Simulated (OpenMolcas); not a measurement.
**Ir⁶⁺ among point charges: CASSCF and CASPT2 levels and susceptibility**

How does a field of 6 point charges split the states of Ir⁶⁺, and what χT follows?

Program: OpenMolcas 26.06. Level of theory: state-averaged CASSCF and CASPT2, spin-orbit coupling by RASSI with atomic mean-field integrals. These are calculated values, not measurements, unless marked.

**1. The system**

```
Species                           : Ir⁶⁺ (iridium, Z = 77, 71 electrons)
Basis                             : ANO-RCC-VDZP [7s6p4d2f], 59 functions
Scalar Hamiltonian                : DKH2, point nucleus
Inactive shells                   : 1s 2s 2p 3s 3p 3d 4s 4p 4d 4f 5s 5p
Active space                      : 3 electrons in 5 orbitals (5d)
Some configurations of this space : 5d³
Orbitals                          : optimised for each spin and parity, averaged over all roots
```

Outer shells as boxes (Hund's rule):

5d3
```
5d [↑ ][↑ ][↑ ][  ][  ]
```

The ion sits among 6 point charges of -1.1 e arranged as an octahedron (Oh), 1.83 Å from the ion.

Each step is its own input file, run in one work folder so that later steps find the files of earlier ones. Labels, J, g values, rates, χT and fits are worked out afterwards by a script from the matrices that RASSI stores. The input lists half of the charges; inversion (Group=XYZ) makes the rest.

**2. Basis and integrals**

Input file a.inp:

```
&GATEWAY
Coord
1

Ir 0.0 0.0 0.0
Basis=ANO-RCC-VDZP
Group=XYZ
NoMove
AngMom=0.0 0.0 0.0
AMFI
XField
3 Angstrom 0
1.830000 0.000000 0.000000 -1.100000
0.000000 1.830000 0.000000 -1.100000
0.000000 0.000000 1.830000 -1.100000
&SEWARD
```

Command:

```bash
> OMP_NUM_THREADS=1 MOLCAS_MEM=1689 MOLCAS_PROJECT=a pymolcas a.inp > a.log
```

Output:

```text
Basis set label: IR.ANO-RCC...7S6P4D2F.

      Electronic valence basis set:
      ------------------
      Associated Effective Charge  77.000000 au
      Associated Actual Charge     77.000000 au
      Nuclear Model: Point charge

      Shell  nPrim  nBasis  Cartesian Spherical Contaminant
         s      24       7        X
         p      21       6        X
         d      15       4                 X
         f      11       2                 X
                  Relativistic Douglas-Kroll-Hess integrals:
                    - DKH order of Hamiltonian: 2
                    - DKH order of Properties : 0
                  Atomic mean-field integrals
```

**3. Reference wave functions, quartets of even parity, 10 roots**

Input file a.inp:

```
&RASSCF
FileOrb=start.orb
Symmetry=1
Spin=4
nActEl=3 0 0
Inactive=15 19
Ras2=5 0
CIRoot=10 10 1
SDav=10
CIMx=300
Iter=120 100
PrWF=0.3
OrbListing=Nothing
MaxOrb=0
>>> COPY $Project.JobIph JOB001
```

start.orb holds the contracted functions of the basis, ordered by shell, or the orbitals of the step before.

Output (excerpt; [...] marks lines left out):

```text
[...]
      Number of active orbitals                  5
[...]
      Spin quantum number                      1.5
[...]
      Active orbitals                            5   0
[...]
      Number of CSFs                            10
      Number of root(s) required                10
[...]
      Convergence after  7 iterations
[...]
      Natural orbitals and occupation numbers for root  1
      sym 1:   1.000000   1.000000   0.000000   1.000000   0.000000
      Natural orbitals and occupation numbers for root  2
      sym 1:   0.838326   1.000000   0.161674   0.161674   0.838326
      Natural orbitals and occupation numbers for root  3
      sym 1:   0.089995   1.000000   0.089995   0.910005   0.910005
::    RASSCF root number  1 Total energy: -17813.98694956
::    RASSCF root number  2 Total energy: -17813.95916804
::    RASSCF root number  3 Total energy: -17813.95916804
[...]
::    RASSCF root number  7 Total energy: -17813.93925818
::    RASSCF root number  8 Total energy: -17813.88505639
::    RASSCF root number  9 Total energy: -17813.88505639
::    RASSCF root number 10 Total energy: -17813.88505639
```

**4. CASSCF: doublets of even parity, 40 roots**

Input file a.inp:

```
&RASSCF
FileOrb=start.orb
Symmetry=1
Spin=2
nActEl=3 0 0
Inactive=15 19
Ras2=5 0
CIRoot=40 40 1
SDav=40
CIMx=300
Iter=120 100
PrWF=0.3
OrbListing=Nothing
MaxOrb=0
>>> COPY $Project.JobIph JOB002
```

Command:

```bash
> OMP_NUM_THREADS=1 MOLCAS_MEM=1689 MOLCAS_PROJECT=a pymolcas a.inp > a.log
```

Output (excerpt; [...] marks lines left out):

```text
[...]
      Number of active orbitals                  5
[...]
      Spin quantum number                      0.5
[...]
      Active orbitals                            5   0
[...]
      Number of CSFs                            40
      Number of root(s) required                40
[...]
      Convergence after  7 iterations
[...]
      Natural orbitals and occupation numbers for root  1
      sym 1:   0.990448   0.977920   0.075402   0.914310   0.041920
      Natural orbitals and occupation numbers for root  2
      sym 1:   1.007475   0.943866   0.041920   0.931337   0.075402
      Natural orbitals and occupation numbers for root  3
      sym 1:   0.905936   0.974254   0.056699   0.962245   0.100866
::    RASSCF root number  1 Total energy: -17813.90422606
::    RASSCF root number  2 Total energy: -17813.90422606
::    RASSCF root number  3 Total energy: -17813.90069872
[...]
::    RASSCF root number 27 Total energy: -17813.81939170
::    RASSCF root number 28 Total energy: -17813.81939170
::    RASSCF root number 29 Total energy: -17813.79855455
::    RASSCF root number 30 Total energy: -17813.79570313
```

**5. RASSI: spin-orbit coupling between the states**

Input file a.inp:

```
&RASSI
NrOfJobIphs=2 10 40
1 2 3 4 5 6 7 8 9 10
1 2 3 4 5 6 7 8 9 10 11 12 13 14 15 16 17 18 19 20 21 22 23 24 25 26 27
28 29 30 31 32 33 34 35 36 37 38 39 40
IphNames
JOB001
JOB002
EJob
SpinOrbit
DIPRint=1.0
SOCoupling=1000.0
Subsets=2
Property=9
'ANGMOM' 1 'ANGMOM' 2 'ANGMOM' 3 'MLTPL  1' 1 'MLTPL  1' 2 'MLTPL  1' 3
'AMFI' 1 'AMFI' 2 'AMFI' 3
SOProperty=3
'ANGMOM' 1 'ANGMOM' 2 'ANGMOM' 3
```

Command:

```bash
> OMP_NUM_THREADS=1 MOLCAS_MEM=1689 MOLCAS_PROJECT=a pymolcas a.inp > a.log
```

Output (excerpt; [...] marks lines left out):

```text
SPIN-FREE ENERGIES:
  (Shifted by EMIN (a.u.) =     -17813.9869495603)
 SF State       Relative EMIN(au)   Rel lowest level(eV)    D:o, cm**(-1)      L_eff
     1             0.0000000000        0.0000000000              0.0000         3.0
     2             0.0277815211        0.7559737017           6097.3391         3.0
     3             0.0277815211        0.7559737017           6097.3391         3.0
     4             0.0277815211        0.7559737017           6097.3391         3.0
     5             0.0476913822        1.2977486226          10467.0485         2.9
     6             0.0476913822        1.2977486226          10467.0485         2.9
     7             0.0476913822        1.2977486226          10467.0485         2.9
    11             0.0827234996        2.2510210991          18155.7096         4.0
    12             0.0827234996        2.2510210991          18155.7096         4.0
    13             0.0862508358        2.3470048064          18929.8704         4.1
[...]
Eigenvalues of complex Hamiltonian:
   -----------------------------------
  (Shifted by EMIN (a.u.) =     -17813.9869495603)
 SO State       Relative EMIN(au)   Rel lowest level(eV)    D:o, cm**(-1)     J-value
     1            -0.0487283043        0.0000000002              0.0000         1.1
     2            -0.0487283043        0.0000000000              0.0000         1.6
     3            -0.0487283043        0.0000000002              0.0000         1.1
     4            -0.0487283043        0.0000000000              0.0000         1.6
     5            -0.0109941016        1.0267999646           8281.7002         1.6
     6            -0.0109941016        1.0267999643           8281.7002         2.4
     7            -0.0109941016        1.0267999646           8281.7002         1.6
     8            -0.0109941016        1.0267999643           8281.7002         2.4
     9            -0.0018014511        1.2769447279          10299.2538         2.0
    10            -0.0018014511        1.2769447279          10299.2538         2.0
    11             0.0185607524        1.8310285125          14768.2409         2.5
[...]
```

These steps: 9.3 s of run time, 1 thread, shared host.

States without spin-orbit coupling:

| state | degeneracy | E (cm-1) | free-ion L (%) |
| --- | --- | --- | --- |
| 4A2 | 1 | 0 | F (100) |
| 4T2 | 3 | 6097 | F (100) |
| 4T1 | 3 | 10467 | F (96) |
| 2E | 2 | 18156 | G (73) |
| 2T1 | 3 | 18930 | G (62) |
| 2A1 | 1 | 22029 | G (100) |
| 4T1 | 3 | 22363 | P (96) |
| 2T2 | 3 | 22953 | G (74) |
| 2T2 | 3 | 25278 | H (73) |
| 2T1 | 3 | 25799 | H (52) |
| 2E | 2 | 27848 | H (53) |
| 2T1 | 3 | 29714 | P (52) |
| 2T1 | 3 | 31741 | H (80) |
| 2T2 | 3 | 32826 | D (66) |
| 2E | 2 | 36775 | D (44) |
| 2A2 | 1 | 41348 | F (100) |
| 2T2 | 3 | 41974 | F (96) |
| 2T1 | 3 | 44250 | F (94) |
| 2E | 2 | 63428 | D (99) |
| 2T2 | 3 | 64954 | D (96) |

With spin-orbit coupling:

| E (cm-1) | Degeneracy | Label | 2S+1 | g |
| --- | --- | --- | --- | --- |
| 0.0 | 4 | Γ8 | 4 |  |
| 8282 | 4 | Γ8 | 4 |  |
| 10299 | 2 | Γ7 | 4 | 0.65 0.65 0.65 |
| 14768 | 4 | Γ8 | 4 |  |
| 14818 | 2 | Γ6 | 4 | 2.86 2.86 2.86 |
| 16707 | 2 | Γ7 | 4 | 2.54 2.54 2.54 |
| 17501 | 4 | Γ8 | 2 |  |
| 18834 | 4 | Γ8 | 4 |  |
| 21042 | 2 | Γ6 | 4 | 4.05 4.05 4.05 |
| 22529 | 4 | Γ8 | 4 |  |
| 22741 | 2 | Γ6 | 2 | 1.99 1.99 1.99 |
| 28330 | 4 | Γ8 | 2 |  |
| 29187 | 2 | Γ6 | 2 | 1.37 1.37 1.37 |
| 30406 | 4 | Γ8 | 2 |  |
| 31488 | 2 | Γ7 | 2 | 2.56 2.56 2.56 |
| 31953 | 4 | Γ8 | 2 |  |
| 32972 | 2 | Γ6 | 2 | 3.31 3.31 3.31 |
| 32984 | 2 | Γ7 | 4 | 2.56 2.56 2.56 |
| 33366 | 4 | Γ8 | 4 |  |
| 38556 | 2 | Γ6 | 2 | 1.42 1.42 1.42 |
| 39074 | 4 | Γ8 | 2 |  |
| 39262 | 4 | Γ8 | 2 |  |
| 39673 | 2 | Γ7 | 2 | 3.65 3.65 3.65 |
| 41696 | 4 | Γ8 | 2 |  |

Principal g values are given for doublets only; a zero marks a field direction without first-order Zeeman splitting.

Powder χT (cm³ K/mol): 0.10 at 2 K, 0.10 at 5 K, 0.10 at 10 K, 0.10 at 20 K, 0.10 at 50 K, 0.11 at 100 K, 0.11 at 150 K, 0.11 at 200 K, 0.12 at 250 K, 0.12 at 300 K.

A ligand-field fit to the states below 45000 cm-1 gives 10Dq = 6204 cm-1, B = 964 cm-1 and C = 4046 cm-1 (C/B = 4.20), with a deviation of 42 cm-1.

**6. CASPT2: IPEA 0.25, imaginary shift 0.1 (closed shells correlated: 5s 5p)**

Input file a.inp:

```
>>> COPY JOB001 $Project.JobIph
&CASPT2
Multistate=10 1 2 3 4 5 6 7 8 9 10
NoMult
Frozen=14 16
IPEA=0.25
Imaginary=0.1
MaxIter=60
WThr=0.0 0.3 0.05
PrWF=0.5
NoMix
>>> COPY JOB002 $Project.JobIph
&CASPT2
Multistate=40 1 2 3 4 5 6 7 8 9 10 11 12 13 14 15 16 17 18 19 20 21 22
23 24 25 26 27 28 29 30 31 32 33 34 35 36 37 38 39 40
NoMult
Frozen=14 16
IPEA=0.25
Imaginary=0.1
MaxIter=60
WThr=0.0 0.3 0.05
PrWF=0.5
NoMix
```

Command:

```bash
> OMP_NUM_THREADS=1 MOLCAS_MEM=1689 MOLCAS_PROJECT=a pymolcas a.inp > a.log
```

Output:

```text
Orbital specifications:
      -----------------------

      Symmetry species                           1   2
                                                ag  au
      Frozen orbitals                           14  16
      Inactive orbitals                          1   3
      Active orbitals                            5   0
      Secondary orbitals                         7  13
      Deleted orbitals                           0   0
      Number of basis functions                 27  32
Type of calculation                        SS-CASPT2
      Fock operator                              state-specific
      IPEA shift                                 0.25
      Real shift                                 0.00
      Imaginary shift                            0.10
      The input orbitals will be transformed to quasi-canonical
Reference energy:      -17813.9869495603
      E2 (Non-variational):      -0.1370209812
      Shift correction:          -0.0000483176
      E2 (Variational):          -0.1370692989
      Total energy:          -17814.1240188592
      Residual norm:              0.0000001809
      Reference weight:           0.97555
      Contributions to the CASPT2 correlation energy
      Active & Virtual Only:         -0.0088467542
      One Inactive Excited:          -0.0635189961
      Two Inactive Excited:          -0.0646552309
Reference energy:      -17813.9591680392
      E2 (Non-variational):      -0.1380179973
      Shift correction:          -0.0000500121
      E2 (Variational):          -0.1380680095
      Total energy:          -17814.0972360487
      Residual norm:              0.0000002391
      Reference weight:           0.97508
      Contributions to the CASPT2 correlation energy
      Active & Virtual Only:         -0.0091352815
      One Inactive Excited:          -0.0639956769
      Two Inactive Excited:          -0.0648870389
::    CASPT2 Root  1     Total energy: -17814.12401886
::    CASPT2 Root  2     Total energy: -17814.09723605
::    CASPT2 Root  3     Total energy: -17814.09674490
::    CASPT2 Root  4     Total energy: -17814.09666674
::    CASPT2 Root  5     Total energy: -17814.07706217
::    CASPT2 Root  6     Total energy: -17814.07707611
::    CASPT2 Root  7     Total energy: -17814.07809670
::    CASPT2 Root  8     Total energy: -17814.03047373
::    CASPT2 Root  9     Total energy: -17814.03047981
::    CASPT2 Root 10     Total energy: -17814.03049303
Orbital specifications:
      -----------------------

      Symmetry species                           1   2
                                                ag  au
      Frozen orbitals                           14  16
      Inactive orbitals                          1   3
      Active orbitals                            5   0
      Secondary orbitals                         7  13
      Deleted orbitals                           0   0
      Number of basis functions                 27  32
Type of calculation                        SS-CASPT2
      Fock operator                              state-specific
      IPEA shift                                 0.25
      Real shift                                 0.00
      Imaginary shift                            0.10
      The input orbitals will be transformed to quasi-canonical
Reference energy:      -17813.9042260607
      E2 (Non-variational):      -0.1432649694
      Shift correction:          -0.0000587092
      E2 (Variational):          -0.1433236786
      Total energy:          -17814.0475497393
      Residual norm:              0.0000001310
      Reference weight:           0.97354
      Contributions to the CASPT2 correlation energy
      Active & Virtual Only:         -0.0115085069
      One Inactive Excited:          -0.0658448784
      Two Inactive Excited:          -0.0659115841
Reference energy:      -17813.9042260607
      E2 (Non-variational):      -0.1429996569
      Shift correction:          -0.0000584613
      E2 (Variational):          -0.1430581182
      Total energy:          -17814.0472841789
      Residual norm:              0.0000001333
      Reference weight:           0.97364
      Contributions to the CASPT2 correlation energy
      Active & Virtual Only:         -0.0115103656
      One Inactive Excited:          -0.0655786141
      Two Inactive Excited:          -0.0659106771
::    CASPT2 Root  1     Total energy: -17814.04754974
::    CASPT2 Root  2     Total energy: -17814.04728418
::    CASPT2 Root  3     Total energy: -17814.04368939
::    CASPT2 Root  4     Total energy: -17814.04372028
::    CASPT2 Root  5     Total energy: -17814.04365765
::    CASPT2 Root  6     Total energy: -17814.03082651
::    CASPT2 Root  7     Total energy: -17814.02764326
::    CASPT2 Root  8     Total energy: -17814.02769598
::    CASPT2 Root  9     Total energy: -17814.02770238
::    CASPT2 Root 10     Total energy: -17814.01474634
::    CASPT2 Root 11     Total energy: -17814.01469545
::    CASPT2 Root 12     Total energy: -17814.01472089
::    CASPT2 Root 13     Total energy: -17814.01320128
::    CASPT2 Root 14     Total energy: -17814.01375775
::    CASPT2 Root 15     Total energy: -17814.01373861
::    CASPT2 Root 16     Total energy: -17814.00554806
::    CASPT2 Root 17     Total energy: -17814.00555516
::    CASPT2 Root 18     Total energy: -17813.99778936
::    CASPT2 Root 19     Total energy: -17813.99773729
::    CASPT2 Root 20     Total energy: -17813.99775163
::    CASPT2 Root 21     Total energy: -17813.98302895
::    CASPT2 Root 22     Total energy: -17813.98319380
::    CASPT2 Root 23     Total energy: -17813.98312234
::    CASPT2 Root 24     Total energy: -17813.98415253
::    CASPT2 Root 25     Total energy: -17813.98302839
::    CASPT2 Root 26     Total energy: -17813.98388253
::    CASPT2 Root 27     Total energy: -17813.96210499
::    CASPT2 Root 28     Total energy: -17813.96206388
::    CASPT2 Root 29     Total energy: -17813.95008232
::    CASPT2 Root 30     Total energy: -17813.94709734
```

This run: 3.4 s of run time, 1 thread, shared host.

SS-CASPT2: lowest energy less the reference's lowest, -0.1371 hartree; reference weights 0.970 to 0.976.

States without spin-orbit coupling:

```csv
state,degeneracy,E (cm-1),free-ion L (%)
4A2,1,0,F (100)
4T2,3,5956,F (100)
4T1,3,10229,F (96)
2E,2,16812,G (73)
2T1,3,17630,G (62)
2A1,1,20453,G (100)
4T1,3,20529,P (96)
2T2,3,21144,G (74)
2T2,3,23988,H (73)
2T1,3,24242,H (52)
2E,2,26001,H (53)
2T1,3,27711,P (52)
2T2,3,30799,D (66)
2T1,3,30925,H (80)
2E,2,35540,D (44)
2A2,1,38175,F (100)
2T2,3,38836,F (96)
2T1,3,41221,F (94)
2E,2,58549,D (99)
2T2,3,60462,D (96)
```

With spin-orbit coupling:

```tsv
E (cm-1)	Degeneracy	Label	2S+1	g
0	4	Γ8	4	
8380	4	Γ8	4	
10420	2	Γ7	4	0.70 0.70 0.70
14790	4	Γ8	4	
14800	2	Γ6	4	2.83 2.83 2.83
16600	2	Γ7	4	2.58 2.58 2.58
16860	4	Γ8	2	
18340	4	Γ8	2	
20520	2	Γ6	4	3.80 3.80 3.80
21530	4	Γ8	2	
21540	2	Γ6	2	2.21 2.21 2.21
27790	4	Γ8	2	
28290	2	Γ6	2	1.45 1.45 1.45
29810	4	Γ8	2	
30320	2	Γ7	2	2.57 2.57 2.57
30970	4	Γ8	2	
31460	2	Γ7	4	2.54 2.54 2.54
32030	4	Γ8	4	
32110	2	Γ6	2	3.31 3.31 3.31
37300	2	Γ6	2	1.35 1.35 1.35
37820	4	Γ8	2	
38230	4	Γ8	2	
38640	2	Γ7	2	3.66 3.66 3.66
40560	4	Γ8	2
```

Powder χT (cm³ K/mol): 0.10 at 2 K, 0.10 at 5 K, 0.10 at 10 K, 0.10 at 20 K, 0.10 at 50 K, 0.11 at 100 K, 0.11 at 150 K, 0.11 at 200 K, 0.12 at 250 K, 0.12 at 300 K.

**7. The methods side by side**

A. CASSCF
B. SS-CASPT2, IPEA 0.25, imaginary shift 0.1 (closed shells correlated: 5s 5p)

```csv
method,ground state,first state of that spin (cm-1),first gap with spin-orbit (cm-1),χT at 300 K
A,4A2,4T2 6097,8281.7,0.12
B,4A2,4T2 5956,8382.1,0.12
```

**8. What came out**

```
                                            quantity                                                                        value
                                              method  SS-CASPT2, IPEA 0.25, imaginary shift 0.1 (closed shells correlated: 5s 5p)
                              spin-free ground state                                              4A2, 1-fold in its orbital part
first state of the same spin within the active space                                                             4T2 at 5960 cm⁻¹
                                        lowest level                                                                    4-fold Γ8
                                          next level                                                                  8382.1 cm⁻¹
                                         χT at 300 K                                                               0.12 cm³ K/mol
                           effective moment at 300 K                                                                      0.99 μB
```

Cost by method:

```
                                              method  time of its own steps  time with the reference
                                           A. CASSCF                  9.3 s                    9.3 s
B. SS-CASPT2, IPEA 0.25, imaginary shift 0.1, +5s 5p                  3.4 s                     13 s
```

Times are of one thread on a shared host.

In words: The spin-free ground state (4A2) comes to 100 % from free-ion F terms and keeps the highest spin of the shell. χT at 300 K is 0.12, against 1.88 cm³ K/mol for the spin alone, so spin-orbit coupling lowers it. CASPT2 does not keep the components of a term degenerate, and the means are used. The field of point charges can differ much from that of real complexes. This is an electrostatic model: the charges have no orbitals.

Timing: of two timed runs behind this, the shorter took 3.4 s of wall time and the longer 9.3 s, on one thread (processor not recorded).
